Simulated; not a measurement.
# C₃H₉NO₃W: single points with varied inputs

How do the results and run time of C₃H₉NO₃W respond when the settings are drawn wide?

Computed with an electronic-structure code, Gaussian basis. Level: the settings change from run to run.

## Step 1: The geometry

The structure was relaxed beforehand with PBE0-D4 in a triple-zeta def2 set. W takes a core potential in def2 sets; no spin-orbit term is included.

SMILES `C[O][W](=[O])(=[O])[N](C)C`, 17 atoms, charge 0, spin multiplicity 1.

Atoms are counted from 1 here; the program's logs count them from 0.

Bond lengths: C1–O2 1.406 Å, C1–H9 1.092 Å, C1–H10 1.094 Å, C1–H11 1.094 Å, O2–W3 1.877 Å, W3–O4 1.714 Å, W3–O5 1.714 Å, W3–N6 1.934 Å, N6–C7 1.449 Å, N6–C8 1.449 Å, C7–H12 1.090 Å, C7–H13 1.096 Å, C7–H14 1.097 Å, C8–H15 1.090 Å, C8–H16 1.097 Å, C8–H17 1.096 Å. Angles: O2–C1–H9 108.6°, O2–C1–H10 110.7°, O2–C1–H11 110.7°, H9–C1–H10 108.9°, H9–C1–H11 108.9°, H10–C1–H11 109.1°, C1–O2–W3 136.7°, O2–W3–O4 109.9°, O2–W3–O5 109.8°, O2–W3–N6 108.6°, O4–W3–O5 110.6°, O4–W3–N6 109.0°, O5–W3–N6 109.0°, W3–N6–C7 123.2°, W3–N6–C8 123.1°, C7–N6–C8 113.5°, N6–C7–H12 110.9°, N6–C7–H13 110.5° and more.

## Step 2: RPBE/def2-TZVP

Options: a point charge of 1.00 e beside it, D3(BJ) with three-body dispersion.

Input file in.yaml:

```yaml
crystal:
  periodic: [false, false, false]
  atoms:
    - {symbol: C, position_ang: [2.694992, -0.221839, -1.880097]}
    - {symbol: O, position_ang: [1.625827, -0.194592, -0.968136]}
    - {symbol: W, position_ang: [-0.154719, 0.399019, -0.967686]}
    - {symbol: O, position_ang: [-1.049099, -0.441722, -2.164199]}
    - {symbol: O, position_ang: [-0.204259, 2.088572, -1.253219]}
    - {symbol: N, position_ang: [-0.925639, 0.031763, 0.767109]}
    - {symbol: C, position_ang: [-1.659293, -1.180753, 1.068907]}
    - {symbol: C, position_ang: [-0.926294, 0.991547, 1.852723]}
    - {symbol: H, position_ang: [3.556210, -0.684248, -1.392319]}
    - {symbol: H, position_ang: [2.432218, -0.807996, -2.765866]}
    - {symbol: H, position_ang: [2.964904, 0.792480, -2.189117]}
    - {symbol: H, position_ang: [-1.677761, -1.848612, 0.207452]}
    - {symbol: H, position_ang: [-1.194766, -1.711049, 1.908705]}
    - {symbol: H, position_ang: [-2.695020, -0.946037, 1.343387]}
    - {symbol: H, position_ang: [-0.410189, 1.907051, 1.562736]}
    - {symbol: H, position_ang: [-1.953466, 1.251869, 2.136146]}
    - {symbol: H, position_ang: [-0.423656, 0.574527, 2.733475]}
basis:
  gaussian: {orbitals: def2-TZVP, point_charges: [{charge: 1.00, position_ang: [7.918, 0.064, -0.952]}]}
hamiltonian: {xc: {name: RPBE}, dispersion: d3bjatm}
output: {forces: true}
```

Command:

```bash
$ dft run in.yaml --threads 2 --pin off --events-out ev --progress --plain --max-ram 22528MiB --backend cuda --devices 0, --max-vram 18GiB
```

Standard output, shortened:

```text
Functional definition: RPBE
  name "RPBE"
  cite "Hammer, Hansen & Nørskov, Phys. Rev. B 59, 7413 (1999) doi:10.1103/PhysRevB.59.7413"
  cite "Perdew, Burke & Ernzerhof, Phys. Rev. Lett. 77, 3865 (1996) doi:10.1103/PhysRevLett.77.3865"
[...]
1868 factors; their error is unknown
[...]
mean field -12726.07750782 eV, -467.6747223672 hartree, gradient 1.4e-5 eV, S^2 0.000000; 0 other end points of the search recorded, 0 dependent functions left out
[...]
reference -12726.07756738 eV, -467.6747245560 hartree; 36, 36 occupied and 275, 275 virtual orbitals, 1868 factors
Total energy: -12728.44554552 eV, -467.7617461475 hartree
Atom 0 at     2.694992    -0.221839    -1.880097 Å, force    -0.305983     0.083098    -0.057782 eV/Å
Atom 1 at     1.625827    -0.194592    -0.968136 Å, force     0.920224    -0.375435     0.337830 eV/Å
Atom 2 at    -0.154719     0.399019    -0.967686 Å, force    -0.292805    -0.355100     0.958077 eV/Å
Atom 3 at    -1.049099    -0.441722    -2.164199 Å, force    -0.634021    -0.611740    -0.925572 eV/Å
Atom 4 at    -0.204259     2.088572    -1.253219 Å, force     0.012397     1.340377    -0.257409 eV/Å
Atom 5 at    -0.925639     0.031763     0.767109 Å, force     0.124119    -0.012381    -0.035657 eV/Å
Atom 6 at    -1.659293    -1.180753     1.068907 Å, force    -0.103013    -0.164634    -0.059535 eV/Å
Atom 7 at    -0.926294     0.991547     1.852723 Å, force     0.014609     0.174116     0.051664 eV/Å
Atom 8 at     3.556210    -0.684248    -1.392319 Å, force     0.319157    -0.217298     0.164296 eV/Å
Atom 9 at     2.432218    -0.807996    -2.765866 Å, force    -0.027513    -0.138435    -0.239914 eV/Å
Atom 10 at     2.964904     0.792480    -2.189117 Å, force     0.060438     0.308181    -0.135050 eV/Å
Atom 11 at    -1.677761    -1.848612     0.207452 Å, force     0.021079    -0.101416    -0.205975 eV/Å
Atom 12 at    -1.194766    -1.711049     1.908705 Å, force     0.104295    -0.101949     0.194501 eV/Å
Atom 13 at    -2.695020    -0.946037     1.343387 Å, force    -0.211398     0.055939     0.062423 eV/Å
Atom 14 at    -0.410189     1.907051     1.562736 Å, force     0.109283     0.175274    -0.112902 eV/Å
Atom 15 at    -1.953466     1.251869     2.136146 Å, force    -0.213513     0.045933     0.062058 eV/Å
Atom 16 at    -0.423656     0.574527     2.733475 Å, force     0.099211    -0.112042     0.199059 eV/Å
Dipole moment:     0.014853    -0.327318     0.710912 e Å
```

Wall time 3.7 s (1 × H100 (card shared with other runs) with 2 threads of AMD EPYC 7R13, shared host).

Largest force 1.365 eV/Å, dipole 3.76 D.

## Step 3: CCSD/def2-TZVPP

This run has atoms shaken by 0.03 Å.

Input file in.yaml:

```yaml
crystal:
  periodic: [false, false, false]
  atoms:
    - {symbol: C, position_ang: [2.665609, -0.210706, -1.854544]}
    - {symbol: O, position_ang: [1.603851, -0.160025, -0.993433]}
    - {symbol: W, position_ang: [-0.146923, 0.431572, -0.951293]}
    - {symbol: O, position_ang: [-0.995241, -0.472572, -2.155846]}
    - {symbol: O, position_ang: [-0.175959, 2.081607, -1.280317]}
    - {symbol: N, position_ang: [-0.828812, 0.102739, 0.789177]}
    - {symbol: C, position_ang: [-1.676550, -1.155753, 1.094857]}
    - {symbol: C, position_ang: [-0.898919, 0.992929, 1.825763]}
    - {symbol: H, position_ang: [3.501491, -0.667391, -1.479067]}
    - {symbol: H, position_ang: [2.403224, -0.810207, -2.800825]}
    - {symbol: H, position_ang: [2.944325, 0.833746, -2.166336]}
    - {symbol: H, position_ang: [-1.691221, -1.837466, 0.205412]}
    - {symbol: H, position_ang: [-1.182177, -1.694145, 1.918911]}
    - {symbol: H, position_ang: [-2.706887, -0.983263, 1.340693]}
    - {symbol: H, position_ang: [-0.395788, 1.886483, 1.560818]}
    - {symbol: H, position_ang: [-1.993384, 1.244959, 2.162316]}
    - {symbol: H, position_ang: [-0.473365, 0.566866, 2.701971]}
basis:
  gaussian: {orbitals: def2-TZVPP}
hamiltonian: {xc: {name: HF}}
correlation: {method: ccsd}
```

Launched as before.

Standard output, shortened:

```text
Functional definition: HF
  name "HF"
  cite "Fock, Z. Phys. 61, 126 (1930) doi:10.1007/BF01340294"
  parent pbe
[...]
2451 factors; integrals over basis functions are off by at most 1.0e-3 eV
[...]
mean field -12640.67233109 eV, -464.5361400121 hartree, gradient 8.1e-6 eV, S^2 0.000000; 0 other end points of the search recorded, 0 dependent functions left out
7 core orbitals not correlated: weight in the atoms' cores, before any rotation towards them, 1.000 or more for the frozen orbitals, at most 0.000 for the correlated occupied ones
reference -12640.67233109 eV, -464.5361400121 hartree; 29, 29 occupied and 363, 363 virtual orbitals, 2451 factors
second order -53.59955006 eV of doubles, -0.00000000 eV of singles
cycle   1  -50.10764286 eV  change     3.5e0 eV  update   3.0e-1
[...]
cycle  13  -52.74698390 eV  change   -6.6e-5 eV  update   9.1e-6
Total energy: -12693.41931499 eV, -466.4745559173 hartree
```

Run time: 15 s. Hardware: 1 × H100 (card shared with other runs) with 2 threads of AMD EPYC 7R13, shared host; peak host memory 1.8 GiB.

T1 0.020.

## Step 4: B2GP-PLYP/x2c-TZVPPall

Options: a point charge of 0.50 e beside it.

Input file in.yaml:

```yaml
crystal:
  periodic: [false, false, false]
  atoms:
    - {symbol: C, position_ang: [2.694992, -0.221839, -1.880097]}
    - {symbol: O, position_ang: [1.625827, -0.194592, -0.968136]}
    - {symbol: W, position_ang: [-0.154719, 0.399019, -0.967686]}
    - {symbol: O, position_ang: [-1.049099, -0.441722, -2.164199]}
    - {symbol: O, position_ang: [-0.204259, 2.088572, -1.253219]}
    - {symbol: N, position_ang: [-0.925639, 0.031763, 0.767109]}
    - {symbol: C, position_ang: [-1.659293, -1.180753, 1.068907]}
    - {symbol: C, position_ang: [-0.926294, 0.991547, 1.852723]}
    - {symbol: H, position_ang: [3.556210, -0.684248, -1.392319]}
    - {symbol: H, position_ang: [2.432218, -0.807996, -2.765866]}
    - {symbol: H, position_ang: [2.964904, 0.792480, -2.189117]}
    - {symbol: H, position_ang: [-1.677761, -1.848612, 0.207452]}
    - {symbol: H, position_ang: [-1.194766, -1.711049, 1.908705]}
    - {symbol: H, position_ang: [-2.695020, -0.946037, 1.343387]}
    - {symbol: H, position_ang: [-0.410189, 1.907051, 1.562736]}
    - {symbol: H, position_ang: [-1.953466, 1.251869, 2.136146]}
    - {symbol: H, position_ang: [-0.423656, 0.574527, 2.733475]}
basis:
  gaussian: {orbitals: x2c-TZVPPall, point_charges: [{charge: 0.50, position_ang: [7.154, 0.272, -0.674]}]}
hamiltonian: {xc: {name: B2GP-PLYP}}
output: {forces: true}
```

Same command.

Standard output, shortened:

```text
Functional definition: B2GP-PLYP
  name "B2GP-PLYP"
  cite "Karton, Tarnopolsky, Lamère, Schatz & Martin, J. Phys. Chem. A 112, 12868 (2008) doi:10.1021/jp801805p"
  cite "Becke, Phys. Rev. A 38, 3098 (1988) doi:10.1103/PhysRevA.38.3098"
  cite "Lee, Yang & Parr, Phys. Rev. B 37, 785 (1988) doi:10.1103/PhysRevB.37.785"
[...]
2890 factors; integrals over basis functions are off by at most 9.7e-4 eV
[...]
mean field -450167.60627619 eV, -16543.3543960871 hartree, gradient 3.4e-6 eV, S^2 0.000000; 0 other end points of the search recorded, 0 dependent functions left out
30 core orbitals not correlated: weight in the atoms' cores, before any rotation towards them, 1.000 or more for the frozen orbitals, at most 0.000 for the correlated occupied ones
reference -450167.60645720 eV, -16543.3544027393 hartree; 36, 36 occupied and 374, 374 virtual orbitals, 2890 factors
[...]
Atom 7 at    -0.926294     0.991547     1.852723 Å, force    -0.026091     0.280226     0.311059 eV/Å
Atom 8 at     3.556210    -0.684248    -1.392319 Å, force    -0.114830     0.010497    -0.058382 eV/Å
Atom 9 at     2.432218    -0.807996    -2.765866 Å, force     0.074460     0.103647     0.148866 eV/Å
Atom 10 at     2.964904     0.792480    -2.189117 Å, force    -0.057636    -0.139831     0.020143 eV/Å
Atom 11 at    -1.677761    -1.848612     0.207452 Å, force     0.011610     0.108835     0.126354 eV/Å
Atom 12 at    -1.194766    -1.711049     1.908705 Å, force    -0.067401     0.099191    -0.129572 eV/Å
Atom 13 at    -2.695020    -0.946037     1.343387 Å, force     0.173348    -0.024910    -0.038537 eV/Å
Atom 14 at    -0.410189     1.907051     1.562736 Å, force    -0.077236    -0.142305     0.031758 eV/Å
Atom 15 at    -1.953466     1.251869     2.136146 Å, force     0.164348    -0.055425    -0.047347 eV/Å
Atom 16 at    -0.423656     0.574527     2.733475 Å, force    -0.085884     0.048715    -0.142755 eV/Å
Dipole moment:     0.105193    -0.325038     0.674866 e Å
```

Run time: 14 s. Hardware: 1 × H100 (card shared with other runs) with 2 threads of AMD EPYC 7R13, shared host; peak host memory 3.4 GiB.

Largest force 0.673 eV/Å, dipole 3.63 D.

## Step 5: MP2/x2c-TZVPPall

Options: coordinates scaled by 1.12.

Input file in.yaml:

```yaml
crystal:
  periodic: [false, false, false]
  atoms:
    - {symbol: C, position_ang: [3.018392, -0.248459, -2.105709]}
    - {symbol: O, position_ang: [1.820927, -0.217943, -1.084313]}
    - {symbol: W, position_ang: [-0.173286, 0.446901, -1.083808]}
    - {symbol: O, position_ang: [-1.174991, -0.494729, -2.423903]}
    - {symbol: O, position_ang: [-0.228770, 2.339201, -1.403605]}
    - {symbol: N, position_ang: [-1.036715, 0.035574, 0.859162]}
    - {symbol: C, position_ang: [-1.858408, -1.322444, 1.197176]}
    - {symbol: C, position_ang: [-1.037450, 1.110533, 2.075050]}
    - {symbol: H, position_ang: [3.982955, -0.766358, -1.559397]}
    - {symbol: H, position_ang: [2.724084, -0.904955, -3.097770]}
    - {symbol: H, position_ang: [3.320693, 0.887577, -2.451812]}
    - {symbol: H, position_ang: [-1.879093, -2.070446, 0.232346]}
    - {symbol: H, position_ang: [-1.338138, -1.916375, 2.137749]}
    - {symbol: H, position_ang: [-3.018422, -1.059561, 1.504594]}
    - {symbol: H, position_ang: [-0.459412, 2.135897, 1.750264]}
    - {symbol: H, position_ang: [-2.187882, 1.402093, 2.392484]}
    - {symbol: H, position_ang: [-0.474494, 0.643471, 3.061492]}
basis:
  gaussian: {orbitals: x2c-TZVPPall}
hamiltonian: {xc: {name: HF}}
correlation: {method: mp2}
output: {forces: true}
```

The command is unchanged.

Standard output, shortened:

```text
Functional definition: HF
  name "HF"
  cite "Fock, Z. Phys. 61, 126 (1930) doi:10.1007/BF01340294"
  parent pbe
[...]
2899 factors; integrals over basis functions are off by at most 1.0e-3 eV
[...]
mean field -450030.88659792 eV, -16538.3300405826 hartree, gradient 9.3e-6 eV, S^2 0.000000; 1 other end points of the search recorded, 0 dependent functions left out; unrestricted orbitals would lower it
30 core orbitals not correlated: weight in the atoms' cores, before any rotation towards them, 1.000 or more for the frozen orbitals, at most 0.000 for the correlated occupied ones
reference -450030.88659792 eV, -16538.3300405826 hartree; 36, 36 occupied and 374, 374 virtual orbitals, 2899 factors
second order -61.02288085 eV of doubles, -0.00000000 eV of singles
[...]
Total energy: -450091.90947877 eV, -16540.5725900910 hartree
Relativity: scalar
[...]
Atom 7 at    -1.037450     1.110533     2.075050 Å, force    -0.177878     0.106326     0.282149 eV/Å
Atom 8 at     3.982955    -0.766358    -1.559397 Å, force    -2.810316     1.381504    -1.238257 eV/Å
Atom 9 at     2.724084    -0.904955    -3.097770 Å, force     0.622092     1.751108     2.743045 eV/Å
Atom 10 at     3.320693     0.887577    -2.451812 Å, force    -0.958727    -2.998816     1.031011 eV/Å
Atom 11 at    -1.879093    -2.070446     0.232346 Å, force     0.218358     2.212956     2.440925 eV/Å
Atom 12 at    -1.338138    -1.916375     2.137749 Å, force    -1.235818     1.740383    -2.489840 eV/Å
Atom 13 at    -3.018422    -1.059561     1.504594 Å, force     3.108454    -0.506823    -0.821582 eV/Å
Atom 14 at    -0.459412     2.135897     1.750264 Å, force    -1.500962    -2.879247     0.603187 eV/Å
Atom 15 at    -2.187882     1.402093     2.392484 Å, force     2.975268    -0.902726    -0.963333 eV/Å
Atom 16 at    -0.474494     0.643471     3.061492 Å, force    -1.466129     1.057539    -2.736637 eV/Å
Dipole moment:     0.092417    -0.254511     0.622340 e Å
```

Run time: 11 s. Hardware: 1 × H100 (card shared with other runs) with 2 threads of AMD EPYC 7R13, shared host; peak host memory 2.1 GiB.

Largest force 5.783 eV/Å, dipole 3.26 D.

## Step 6: wB97X-V/x2c-TZVPPall

Set apart from the defaults: finite nuclei, high accuracy.

Input file in.yaml:

```yaml
crystal:
  periodic: [false, false, false]
  atoms:
    - {symbol: C, position_ang: [2.694992, -0.221839, -1.880097]}
    - {symbol: O, position_ang: [1.625827, -0.194592, -0.968136]}
    - {symbol: W, position_ang: [-0.154719, 0.399019, -0.967686]}
    - {symbol: O, position_ang: [-1.049099, -0.441722, -2.164199]}
    - {symbol: O, position_ang: [-0.204259, 2.088572, -1.253219]}
    - {symbol: N, position_ang: [-0.925639, 0.031763, 0.767109]}
    - {symbol: C, position_ang: [-1.659293, -1.180753, 1.068907]}
    - {symbol: C, position_ang: [-0.926294, 0.991547, 1.852723]}
    - {symbol: H, position_ang: [3.556210, -0.684248, -1.392319]}
    - {symbol: H, position_ang: [2.432218, -0.807996, -2.765866]}
    - {symbol: H, position_ang: [2.964904, 0.792480, -2.189117]}
    - {symbol: H, position_ang: [-1.677761, -1.848612, 0.207452]}
    - {symbol: H, position_ang: [-1.194766, -1.711049, 1.908705]}
    - {symbol: H, position_ang: [-2.695020, -0.946037, 1.343387]}
    - {symbol: H, position_ang: [-0.410189, 1.907051, 1.562736]}
    - {symbol: H, position_ang: [-1.953466, 1.251869, 2.136146]}
    - {symbol: H, position_ang: [-0.423656, 0.574527, 2.733475]}
basis:
  gaussian: {orbitals: x2c-TZVPPall, nuclear_model: gaussian}
hamiltonian: {xc: {name: wB97X-V}}
accuracy: high
```

The command is unchanged.

Standard output, shortened:

```text
Functional definition: wB97X-V
  name "wB97X-V"
  cite "Mardirossian & Head-Gordon, Phys. Chem. Chem. Phys. 16, 9904 (2014) doi:10.1039/C3CP54374A"
  cite "Becke, J. Chem. Phys. 107, 8554 (1997) doi:10.1063/1.475007"
  cite "Vydrov & Van Voorhis, J. Chem. Phys. 133, 244103 (2010) doi:10.1063/1.3521275"
[...]
      + integral(e_c_pw_opposite_spin*poly(b97_u_opposite, cos0, cos1)) + vv10(b, c)
7901 factors; integrals over basis functions are off by at most 1.6e-7 eV
758 factors; integrals over basis functions are off by at most 2.2e-9 eV
[...]
mean field -450190.51226258 eV, -16544.1961755607 hartree, gradient 6.4e-8 eV, S^2 0.000000; 0 other end points of the search recorded, 0 dependent functions left out
reference -450190.51226225 eV, -16544.1961755487 hartree; 66, 66 occupied and 374, 374 virtual orbitals, 7901 factors
Total energy: -450190.51226225 eV, -16544.1961755487 hartree
Relativity: scalar
```

Run time: 24 s. Hardware: 1 × H100 (card shared with other runs) with 2 threads of AMD EPYC 7R13, shared host; peak host memory 2.2 GiB.

## Step 7: r2SCAN/def2-TZVPP

Set apart from the defaults: coordinates scaled by 1.05.

Input file in.yaml:

```yaml
crystal:
  periodic: [false, false, false]
  atoms:
    - {symbol: C, position_ang: [2.829742, -0.232931, -1.974102]}
    - {symbol: O, position_ang: [1.707119, -0.204322, -1.016543]}
    - {symbol: W, position_ang: [-0.162455, 0.418970, -1.016070]}
    - {symbol: O, position_ang: [-1.101554, -0.463808, -2.272409]}
    - {symbol: O, position_ang: [-0.214472, 2.193001, -1.315880]}
    - {symbol: N, position_ang: [-0.971921, 0.033351, 0.805465]}
    - {symbol: C, position_ang: [-1.742257, -1.239791, 1.122352]}
    - {symbol: C, position_ang: [-0.972609, 1.041124, 1.945359]}
    - {symbol: H, position_ang: [3.734020, -0.718460, -1.461935]}
    - {symbol: H, position_ang: [2.553829, -0.848396, -2.904159]}
    - {symbol: H, position_ang: [3.113149, 0.832104, -2.298573]}
    - {symbol: H, position_ang: [-1.761649, -1.941043, 0.217824]}
    - {symbol: H, position_ang: [-1.254504, -1.796601, 2.004140]}
    - {symbol: H, position_ang: [-2.829771, -0.993338, 1.410557]}
    - {symbol: H, position_ang: [-0.430699, 2.002404, 1.640873]}
    - {symbol: H, position_ang: [-2.051140, 1.314462, 2.242953]}
    - {symbol: H, position_ang: [-0.444838, 0.603254, 2.870148]}
basis:
  gaussian: {orbitals: def2-TZVPP}
hamiltonian: {xc: {name: r2SCAN}}
output: {forces: true}
```

Launched as before.

Standard output, shortened:

```text
Functional definition: r2SCAN
  name "r2SCAN"
  cite "Furness, Kaplan, Ning, Perdew & Sun, J. Phys. Chem. Lett. 11, 8208 (2020) doi:10.1021/acs.jpclett.0c02405"
  cite "Furness, Kaplan, Ning, Perdew & Sun, J. Phys. Chem. Lett. 11, 9248 (2020) doi:10.1021/acs.jpclett.0c03077"
  parent r2scan
[...]
2014 factors; their error is unknown
[...]
mean field -12718.55621996 eV, -467.3983201365 hartree, gradient 6.4e-5 eV, S^2 0.000000; 0 other end points of the search recorded, 0 dependent functions left out
[...]
reference -12718.55623676 eV, -467.3983207537 hartree; 36, 36 occupied and 363, 363 virtual orbitals, 2014 factors
Total energy: -12718.55623676 eV, -467.3983207537 hartree
Atom 0 at     2.829742    -0.232931    -1.974102 Å, force    -0.014799     0.075129    -0.194084 eV/Å
Atom 1 at     1.707119    -0.204322    -1.016543 Å, force    -0.726207     0.580718    -0.939019 eV/Å
[...]
Atom 7 at    -0.972609     1.041124     1.945359 Å, force    -0.061396    -0.001823     0.040646 eV/Å
Atom 8 at     3.734020    -0.718460    -1.461935 Å, force    -1.398473     0.677142    -0.587672 eV/Å
Atom 9 at     2.553829    -0.848396    -2.904159 Å, force     0.285445     0.856627     1.362516 eV/Å
Atom 10 at     3.113149     0.832104    -2.298573 Å, force    -0.488483    -1.468653     0.524224 eV/Å
Atom 11 at    -1.761649    -1.941043     0.217824 Å, force     0.103257     1.096755     1.208001 eV/Å
Atom 12 at    -1.254504    -1.796601     2.004140 Å, force    -0.609233     0.852946    -1.217413 eV/Å
Atom 13 at    -2.829771    -0.993338     1.410557 Å, force     1.530657    -0.249632    -0.406523 eV/Å
Atom 14 at    -0.430699     2.002404     1.640873 Å, force    -0.747889    -1.423512     0.298627 eV/Å
Atom 15 at    -2.051140     1.314462     2.242953 Å, force     1.465770    -0.443447    -0.475963 eV/Å
Atom 16 at    -0.444838     0.603254     2.870148 Å, force    -0.722188     0.518722    -1.338407 eV/Å
Dipole moment:     0.303958    -0.363903     0.729849 e Å
```

Run time: 5.5 s. Hardware: 1 × H100 (card shared with other runs) with 2 threads of AMD EPYC 7R13, shared host.

Largest force 3.817 eV/Å, dipole 4.18 D.

(Part 1 of 2 ends here.)
